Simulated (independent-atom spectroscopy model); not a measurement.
**CaSi2Ni2: spectra and optical constants from atomic data**

What would one expect for CaSi2Ni2? Wanted: its attenuation of X-rays, its electron mean free paths, its thin-foil X-ray spectrum and its X-ray refractive index.

A COD entry behind a cell of this session may itself be a prediction, so a difference from it is no test against experiment.

The numbers are computed with independent-atom spectroscopy model (version 2): independent atoms, textbook formulas over atomic cross sections; no chemical shifts or fine structure; level and line energies, yields and scattering factors come from tables.

**1. What is given**

| Property | Result |
| --- | --- |
| formula | CaSi2Ni2 |
| density | 4.615 g/cm³ (from a deposited cell) |
| molar mass | 213.63 g/mol |
| atoms per volume | 65.0 per nm³ |

```
element  atoms (%)  mass (%)
     Ca       20.0      18.8
     Si       40.0      26.3
     Ni       40.0      54.9
```

**2. How far X-rays get**

Model: mass attenuation by the mixture rule over the Elam, Ravel and Sieber tables (photoabsorption, coherent and incoherent scattering); narrow-beam half-value layer.

The inputs of this calculation:

```json
{
  "elements": ["Ca", "Si", "Ni"],
  "counts": [1, 2, 2],
  "density": 4.615,
  "photon_energy": [5, 5.06, 8.048, 20, 27.4, 59.54, 100, 122.1, 150, 162.0]
}
```

Units: density in g/cm³, photon_energy in keV.

Result record (digits trimmed):

```text
{
  "status": "converged",
  "mass_attenuation [cm^2/g]": [275.96, 267.28, 75.354, 21.316, 8.8128, 1.0583, 0.3404, 0.2472, 0.1908, 0.17601],
  "half_value_layer [mm]": [0.0054426, 0.0056193, 0.019932, 0.070459, 0.17043, 1.4192, 4.4123, 6.0759, 7.872, 8.5334],
  "photo_share [%]": [99.186, 99.167, 98.024, 97.252, 95.158, 78.655, 50.108, 37.333, 25.703, 22.008],
  "coherent_share [%]": [0.79328, 0.81144, 1.867, 2.1582, 3.3026, 7.7608, 9.7086, 9.2717, 8.1792, 7.6681],
  "incoherent_share [%]": [0.021141, 0.022031, 0.10873, 0.5895, 1.5392, 13.584, 40.184, 53.395, 66.118, 70.324]
}
```

Linear coefficient and transmission through 1 mm:

```
energy (keV)  μ/ρ (cm²/g)  μ (1/cm)  half-value layer (mm)  through 1 mm
       5.000          276      1270                0.00544       < 1e-13
       5.060          267      1230                0.00562       < 1e-13
       8.048         75.4       348                 0.0199       < 1e-13
       20.00         21.3      98.4                 0.0705       5.3e-05
       27.40         8.81      40.7                  0.170         0.017
       59.54         1.06      4.88                   1.42          0.61
       100.0        0.340      1.57                   4.41          0.85
       122.1        0.247      1.14                   6.08          0.89
       150.0        0.191     0.881                   7.87          0.92
       162.0        0.176     0.812                   8.53          0.92
```

**3. How far electrons travel**

Model: electron mean free paths: inelastic by TPP-2M with the stated gap parameter, elastic and transport from Dirac partial-wave cross sections of free atoms, attenuation length as the inelastic path times 1 - 0.738 albedo.

The inputs of this calculation:

```json
{
  "elements": ["Ca", "Si", "Ni"],
  "counts": [1, 2, 2],
  "density": 4.615,
  "electron_energy": [100.0, 111.0, 222.0, 300.0, 500.0, 1000.0, 8000.0, 10000.0],
  "valence_electrons": 30,
  "tpp_gap_parameter": 0.0
}
```

Units: density in g/cm³, electron_energy in eV, tpp_gap_parameter in eV.

Result record (digits trimmed):

```text
{
  "status": "converged",
  "inelastic [nm]": [0.51202, 0.52741, 0.71727, 0.85615, 1.1997, 1.9912, 10.745, 12.986],
  "elastic [nm]": [0.28163, 0.29439, 0.39612, 0.46282, 0.61864, 0.94131, 4.0721, 4.8399],
  "transport [nm]": [0.65955, 0.71137, 1.1765, 1.5648, 2.7872, 6.856, 165.46, 238.43],
  "albedo": [0.43704, 0.42575, 0.37875, 0.35364, 0.30092, 0.22506, 0.060978, 0.05165],
  "attenuation_length [nm]": [0.34688, 0.3617, 0.51678, 0.63271, 0.9333, 1.6604, 10.261, 12.491],
  "plasmon_energy [eV]": 23.184
}
```

```
energy (eV)  inelastic (nm)  elastic (nm)  transport (nm)  3 × attenuation length (nm)
      100.0           0.512         0.282           0.660                         1.04
      111.0           0.527         0.294           0.711                         1.09
      222.0           0.717         0.396            1.18                         1.55
      300.0           0.856         0.463            1.56                         1.90
      500.0            1.20         0.619            2.79                         2.80
       1000            1.99         0.941            6.86                         4.98
       8000            10.7          4.07             165                         30.8
      10000            13.0          4.84             238                         37.5
```

**4. X-ray lines from a thin foil**

Model: thin-foil X-ray emission: photons = atoms x relativistic binary-encounter-Bethe cross section (averaged denominator) with Coster-Kronig feeding x tabulated yield and branching; no absorption or detector response; main K, L (from Ca) and M (from Gd) lines over 0.5 percent, close pairs merged.

The inputs of this calculation:

```json
{
  "elements": ["Ca", "Si", "Ni"],
  "counts": [1, 2, 2],
  "density": 4.615,
  "beam_energy": 300.0,
  "range_end": 20
}
```

Units: density in g/cm³, beam_energy in keV, range_end in keV.

Result record (digits trimmed):

```text
{
  "status": "converged",
  "line_element": ["Ca", "Ca", "Ca", "Ni", "Ni", "Ni", "Ni", "Ni", "Si", "Si", "Ca", "Ca", "Ni", "Ni"],
  "line_name": ["Ll", "Ln", "Lb3+4", "Ll", "Ln", "La1+2", "Lb1", "Lb3+4", "Ka1+2", "Kb1+3", "Ka1+2", "Kb1+3", "Ka1+2", "Kb1+3"],
  "line_energy [keV]": [0.3027, 0.3063, 0.4124, 0.7429, 0.7601, 0.8511, 0.8683, 0.94, 1.7398, 1.8359, 3.6905, 4.0127, 7.4723, 8.2647],
  "line_intensity [% of strongest]": [4.394, 2.1837, 1.2916, 6.5739, 1.6689, 88.336, 24.311, 4.7118, 84.182, 2.336, 50.218, 6.3103, 100.0, 13.562]
}
```

Spectrum (EDX); heights are relative areas.

```
   Ca Lℓ 0.3027      4.39 #
   Ca Lη 0.3063      2.18 #
Ca Lβ3+4 0.4124      1.29 
   Ni Lℓ 0.7429      6.57 ##
   Ni Lη 0.7601      1.67 #
Ni Lα1+2 0.8511      88.3 ############################
  Ni Lβ1 0.8683      24.3 ########
Ni Lβ3+4 0.9400      4.71 ##
 Si Kα1+2 1.740      84.2 ###########################
 Si Kβ1+3 1.836      2.34 #
 Ca Kα1+2 3.690      50.2 ################
 Ca Kβ1+3 4.013      6.31 ##
 Ni Kα1+2 7.472       100 ################################
 Ni Kβ1+3 8.265      13.6 ####
```
(% of the strongest)

**5. Optical constants in the X-ray range**

Model: refractive index n = 1 - delta + i beta from Henke atomic scattering factors, independent atoms (rough under about 100 eV); 1/e length of the intensity, critical angle sqrt(2 delta) where beta is under 0.3 delta.

The inputs of this calculation:

```json
{
  "elements": ["Ca", "Si", "Ni"],
  "counts": [1, 2, 2],
  "density": 4.615,
  "photon_energy": [277.0, 561.0, 802.0, 929.7, 1253.6, 1486.7, 2984.3, 4590.0, 17100.0, 22162.9]
}
```

Units: density in g/cm³, photon_energy in eV.

Result record (digits trimmed):

```text
{
  "status": "converged",
  "delta": [0.0075758, 0.0022857, 0.00097415, 0.00080711, 0.00054334, 0.00039615, 0.00010355, 4.3579e-05, 3.2241e-06, 1.9159e-06],
  "beta": [0.00377, 0.00066234, 0.00019602, 0.00039474, 0.00015657, 8.6555e-05, 1.0613e-05, 3.442e-06, 8.6115e-08, 3.1667e-08],
  "attenuation_length [um]": [0.094479, 0.26553, 0.6276, 0.26885, 0.50268, 0.76673, 3.1152, 6.2451, 67.001, 140.58],
  "critical_angle [deg]": ["-", 3.8739, 2.529, "-", 1.8887, 1.6127, 0.82456, 0.5349, 0.14549, 0.11216],
  "electron_density [1/A^3]": 1.3529
}
```

The same by photon energy:

```
energy (eV)   λ (nm)         δ         β    β/δ  1/e length (μm)
     277.00    4.476   0.00758   0.00377   0.50           0.0945
     561.00    2.210   0.00229  6.62e-04   0.29            0.266
     802.00    1.546  9.74e-04  1.96e-04   0.20            0.628
     929.70    1.334  8.07e-04  3.95e-04   0.49            0.269
     1253.6   0.9890  5.43e-04  1.57e-04   0.29            0.503
     1486.7   0.8340  3.96e-04  8.66e-05   0.22            0.767
     2984.3   0.4155  1.04e-04  1.06e-05   0.10             3.12
     4590.0   0.2701  4.36e-05  3.44e-06  0.079             6.25
      17100  0.07251  3.22e-06  8.61e-08  0.027             67.0
      22163  0.05594  1.92e-06  3.17e-08  0.017              141
```

**6. Summary of results**

| quantity | value |
| --- | --- |
| half-value layer at 5.000 and 162.0 keV | 0.00544 and 8.53 mm |
| inelastic path at 1000 eV | 1.99 nm |
| attenuation length there | 1.66 nm |
| free-electron plasmon energy | 23.2 eV |
| strongest thin-foil line | Ni Kα1+2, 7.472 keV |
| δ, β at 22163 eV | 1.92e-06, 3.17e-08 |
| 1/e length at 22163 eV | 141 μm |
| critical angle there | 0.112° |

**Reading.** Compton scattering overtakes photoabsorption between 100.0 and 122.1 keV. Three attenuation lengths at 1000 eV make 5.0 nm, the depth that gives 95 % of the signal at normal exit. Above that the inelastic path grows about as energy to the power 0.81. In the thin-foil spectrum the strongest is Ni Kα1+2 at 7.472 keV; Ni gives 61 % of the summed signal with 40 % of the atoms. Ni Lα1+2 follows closely at 88 %. An edge falls between 802.0 and 929.7 eV, where β grows with energy instead of falling. These are estimates from free-atom data; close to edges a real sample differs.
